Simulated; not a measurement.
**GaAs: a first look**

Aim: a quick single point of GaAs as listed.

Program: an electronic-structure code. Level of theory: DFT r2SCAN, scalar-relativistic, plane waves, PAW. These are calculated values, not measurements.

## (1) The system as given

It takes space group Pmm2 (No. 25, orthorhombic). Conventional cell: a = 2.675 Å, b = 5.269 Å, c = 2.822 Å, α = 90.00°, β = 90.00°, γ = 90.00°. Ga (site symmetry mm2) has 4 Ga at 2.68 to 2.82 Å and 2 As at 2.82 Å as nearest neighbours. Around As (site symmetry mm2) lie 4 As at 2.68 to 2.82 Å and 2 Ga at 2.82 Å.

As a file:

```cif
data_structure
_symmetry_space_group_name_H-M 'P 1'
_symmetry_Int_Tables_number 1
_cell_length_a 2.6751
_cell_length_b 5.2695
_cell_length_c 2.8221
_cell_angle_alpha 90.000
_cell_angle_beta 90.000
_cell_angle_gamma 90.000
_cell_volume 39.78
loop_
_atom_site_label
_atom_site_type_symbol
_atom_site_fract_x
_atom_site_fract_y
_atom_site_fract_z
_atom_site_occupancy
Ga1 Ga 0.00000 0.50000 0.64939 1
As1 As 0.00000 0.00000 0.00061 1
```

Source of the structure: the Materials Project (structure only).

## (2) Probe: one point at the start

input.yaml

```yaml
crystal:
  lattice:
    - [2.675063, 0.0, 0.0]
    - [0.0, 5.269478, 0.0]
    - [0.0, 0.0, 2.8221]
  atoms:
    - { symbol: Ga, position: [0.0, 0.5, 0.649387] }
    - { symbol: As, position: [0.0, 0.0, 0.000613] }
basis:
  ecutwfc: 500
kpoints:
  mp_grid: { grid: [6, 4, 6] }
hamiltonian:
  xc: r2scan
scf:
  occupations: { method: gaussian, width: 0.1 }
output:
  forces: true
  stress: true
  eigenvalues: true
```

The program printed, cut to the lines that bear on the results:

```text
Warning: RAYON_NUM_THREADS=1 ignored (pool sized by the plan → 1); use --threads N
[...]
Pseudopotentials: kind: paw
Pseudopotential: Ga, paw, valence charge 13, recommended cutoff 500 eV (meta_gga), Ga.paw
Pseudopotential: As, paw, valence charge 15, recommended cutoff 500 eV (meta_gga), As.paw
Functional definition: r2SCAN
[...]
Crystal: 2 atoms, lattice volume = 39.781 Å³
Basis set: ecut = 500 eV, 1005 PW (Γ), exchange–correlation on 80×160×96 points (64 copies of the dense FFT grid, shifted against one another)
Bands: 18, of which v1, the nominal top of the filled ones, is band 14 counted from 1 (13 counted from 0)
Symmetry: 4 space group operations
Space group: Pmm2 (ITA 25), of the structure as read, at distance tolerance 3.4e-5 Å
k-points: 48 of 144 (time reversal used)
[...]
SCF iter   1: F=—  HF=-8654.554514 eV  |F-HF|=—  |Δ(HF+E_count)|=         —  Δρ=7.66e-3  dr2=1.47e-2  dr2_τ=1.22e-3  ethr=1.77e-3  ⟨swp⟩=5.0  Hψ=3758  notcnv=0
[...]
SCF iter   8: F=-8654.574439 eV  HF=-8654.574439 eV  |F-HF|=6.88e-10  |Δ(HF+E_count)|=   1.07e-7  Δρ=4.89e-6  dr2=1.30e-8  dr2_τ=6.95e-11  ethr=3.57e-10  ⟨swp⟩=5.6  Hψ=3760  notcnv=0
[...]
SCF converged after 8 iterations
Free energy (F): -8654.574439 eV
[...]
E sigma→0 (E₀):  -8654.570143 eV
Entropy (-TS):   -0.008592 eV (-4.296 meV/atom)
Fermi energy:    10.261911 eV
[...]
--- Forces (eV/Å), atoms counted from 1 ---
  atom   1  Ga     0.00000000     0.00000000     0.15538241
  atom   2  As     0.00000000     0.00000000    -0.15539425
[...]
--- Stress (GPa, compression-positive) ---
       -1.082139       0.000000       0.000000
        0.000000       1.386988       0.000000
        0.000000       0.000000      -4.716158
  P = ⅓ Tr σ = -1.4704 GPa (-14.704 kbar)
--- Band table (eV; the first three rows and the last of 48) ---
  k-point 0: bands = ["-26.6566", "-26.5543", "-26.5232", "-26.5173", "-26.4857", "-5.5114", "-5.4303", "-5.1648", "-5.0645", "-5.0113", "-4.2537", "2.1244", "4.3938", "14.0951", "15.9830", "17.4954", "18.3557", "20.5559"]
[...]
```

It took 8.6 s on 1 thread of an Arm CPU, shared host; peak memory 0.42 GiB.

## (3) A reference point on a finer mesh

input.yaml, as its differences from that of step 2:

```diff
@@ -11,3 +11,3 @@
 kpoints:
-  mp_grid: { grid: [6, 4, 6] }
+  mp_grid: { grid: [18, 10, 16] }
 hamiltonian:
@@ -15,3 +15,3 @@
 scf:
-  occupations: { method: gaussian, width: 0.1 }
+  occupations: { method: gaussian, width: 0.15 }
 output:
```

The program printed:

```text
Warning: RAYON_NUM_THREADS=1 ignored (pool sized by the plan → 1); use --threads N
Engine: dft, aarch64-unknown-linux-gnu
[... 4 set-up lines as earlier in the session ...]
  parameter k0 = 0.174
  parameter k1 = 0.065
  parameter a1 = 4.9479
  exchange = r2scan_x(k0 = k0, k1 = k1, a1 = a1)
  correlation = r2scan_c
Crystal: 2 atoms, lattice volume = 39.781 Å³
Basis set: ecut = 500 eV, 1005 PW (Γ), exchange–correlation on 80×160×96 points (64 copies of the dense FFT grid, shifted against one another)
Bands: 18, of which v1, the nominal top of the filled ones, is band 14 counted from 1 (13 counted from 0)
[... 2 set-up lines as earlier in the session ...]
k-points: 540 of 2880 (time reversal used)
Non-local potential: Ga, projectors of the file, l = 0: 2, l = 1: 2, l = 2: 3, l = 3: 1
Non-local potential: As, projectors of the file, l = 0: 2, l = 1: 2, l = 2: 3, l = 3: 1
PAW form: soft (Blöchl's): semilocal exchange-correlation on the pseudo side does not see the compensation charge
PAW frozen core: Ga, regenerated for the run's functional (the file was generated under x = pbe(κ = 0.804, μ = 0.2195149727645171), c = pbe(β = 0.06672455060314922))
PAW frozen core: As, regenerated for the run's functional (the file was generated under x = pbe(κ = 0.804, μ = 0.2195149727645171), c = pbe(β = 0.06672455060314922))
PAW one-centre angular grid: Ga, 590 points (default); XC on 160 Gauss nodes
PAW one-centre angular grid: As, 590 points (default); XC on 160 Gauss nodes
Initial density: superposition of atomic densities (neutral atoms: chi_scale 0, normalization atom), corrected by the library's trained network
Initial wavefunctions: pseudopotential atomic-orbital guess
Functional: x = r2scan, c = r2scan; τ floored in thin density (d = 2e-4 eV/Å³)
SCF iter   1: F=—  HF=-8654.496169 eV  |F-HF|=—  |Δ(HF+E_count)|=         —  Δρ=6.90e-3  dr2=8.39e-3  dr2_τ=1.09e-3  ethr=1.77e-3  ⟨swp⟩=5.0  Hψ=41781  notcnv=0
preconditioner: auto → Kerker (q_TF=auto, 2.573 Å⁻¹)  [metal: Δε(μ)=0.005 eV  Ē_g=15.890 eV  σ=0.150 eV  W_gap=0.02  n_scr=12 (ndim 8)  ℏωp=25.0 eV  f_vac=0.000  D(μ)=1.12/eV (n_scr^D=4)]
SCF iter   2: F=—  HF=-8654.513100 eV  |F-HF|=—  |Δ(HF+E_count)|=   1.69e-2  Δρ=2.37e-3  dr2=1.71e-3  dr2_τ=3.29e-5  ethr=3.00e-5  ⟨swp⟩=2.0  Hψ=23674  notcnv=0  defer=72
SCF iter   3: F=—  HF=-8654.513486 eV  |F-HF|=—  |Δ(HF+E_count)|=   3.86e-4  Δρ=1.83e-3  dr2=1.00e-3  dr2_τ=6.78e-6  ethr=6.10e-6  ⟨swp⟩=2.0  Hψ=12344  notcnv=0  defer=72
SCF iter   4: F=—  HF=-8654.513777 eV  |F-HF|=—  |Δ(HF+E_count)|=   2.91e-4  Δρ=6.76e-4  dr2=2.10e-4  dr2_τ=1.68e-6  ethr=3.58e-6  ⟨swp⟩=2.3  Hψ=17391  notcnv=0  defer=72
SCF iter   5: F=—  HF=-8654.513760 eV  |F-HF|=—  |Δ(HF+E_count)|=   1.68e-5  Δρ=2.30e-4  dr2=2.86e-5  dr2_τ=2.25e-7  ethr=7.51e-7  ⟨swp⟩=2.0  Hψ=17237  notcnv=0  defer=72
SCF iter   6: F=—  HF=-8654.513763 eV  |F-HF|=—  |Δ(HF+E_count)|=   3.21e-6  Δρ=8.25e-5  dr2=4.11e-6  dr2_τ=4.73e-8  ethr=1.02e-7  ⟨swp⟩=1.8  Hψ=10464  notcnv=0  defer=72
SCF iter   7: F=—  HF=-8654.513765 eV  |F-HF|=—  |Δ(HF+E_count)|=   1.06e-6  Δρ=1.62e-5  dr2=1.74e-7  dr2_τ=7.88e-10  ethr=1.47e-8  ⟨swp⟩=2.0  Hψ=11835  notcnv=0  defer=72
Error: SIGTERM received: cancelled by the caller after 7 completed SCF iterations
```

It took 56 s on 1 thread of an Arm CPU, shared host.

It was stopped at the time limit.

## (4) A reference point on a finer mesh

input.yaml, as its differences from that of step 3:

```diff
@@ -11,3 +11,3 @@
 kpoints:
-  mp_grid: { grid: [18, 10, 16] }
+  mp_grid: { grid: [20, 10, 18] }
 hamiltonian:
```

The program printed:

```text
Warning: RAYON_NUM_THREADS=1 ignored (pool sized by the plan → 1); use --threads N
[... 10 set-up lines as earlier in the session ...]
Crystal: 2 atoms, lattice volume = 39.781 Å³
Basis set: ecut = 500 eV, 1005 PW (Γ), exchange–correlation on 80×160×96 points (64 copies of the dense FFT grid, shifted against one another)
Bands: 18, of which v1, the nominal top of the filled ones, is band 14 counted from 1 (13 counted from 0)
[... 2 set-up lines as earlier in the session ...]
k-points: 660 of 3600 (time reversal used)
[... 10 set-up lines as earlier in the session ...]
SCF iter   1: F=—  HF=-8654.510512 eV  |F-HF|=—  |Δ(HF+E_count)|=         —  Δρ=6.93e-3  dr2=9.88e-3  dr2_τ=1.11e-3  ethr=1.77e-3  ⟨swp⟩=5.0  Hψ=50857  notcnv=0
preconditioner: auto → Kerker (q_TF=auto, 2.573 Å⁻¹)  [metal: Δε(μ)=0.015 eV  Ē_g=15.892 eV  σ=0.150 eV  W_gap=0.06  n_scr=12 (ndim 8)  ℏωp=25.0 eV  f_vac=0.000  D(μ)=0.85/eV (n_scr^D=2)]
SCF iter   2: F=—  HF=-8654.527641 eV  |F-HF|=—  |Δ(HF+E_count)|=   1.71e-2  Δρ=2.49e-3  dr2=2.04e-3  dr2_τ=3.37e-5  ethr=3.53e-5  ⟨swp⟩=2.0  Hψ=28956  notcnv=0  defer=75
SCF iter   3: F=—  HF=-8654.528014 eV  |F-HF|=—  |Δ(HF+E_count)|=   3.72e-4  Δρ=1.92e-3  dr2=1.25e-3  dr2_τ=7.42e-6  ethr=7.27e-6  ⟨swp⟩=2.0  Hψ=15052  notcnv=0  defer=75
SCF iter   4: F=—  HF=-8654.528282 eV  |F-HF|=—  |Δ(HF+E_count)|=   2.68e-4  Δρ=4.91e-4  dr2=1.05e-4  dr2_τ=8.95e-7  ethr=4.45e-6  ⟨swp⟩=2.7  Hψ=17156  notcnv=0  defer=75
Error: SIGTERM received: cancelled by the caller after 4 completed SCF iterations
```

Wall time 45 s (1 thread of an Arm CPU, shared host).

Time ran out before the run ended; nothing from it is used below.

## (5) Outcome

| quantity | value |
| --- | --- |
| probe | converged |
| ref-p | timeout |
| ref-b | timeout |
| probe: pressure, largest force, gap | -1.5 GPa, 0.16 eV/Å, none (metal) |

Only the probe's values stand, at the starting geometry and on a coarse mesh.
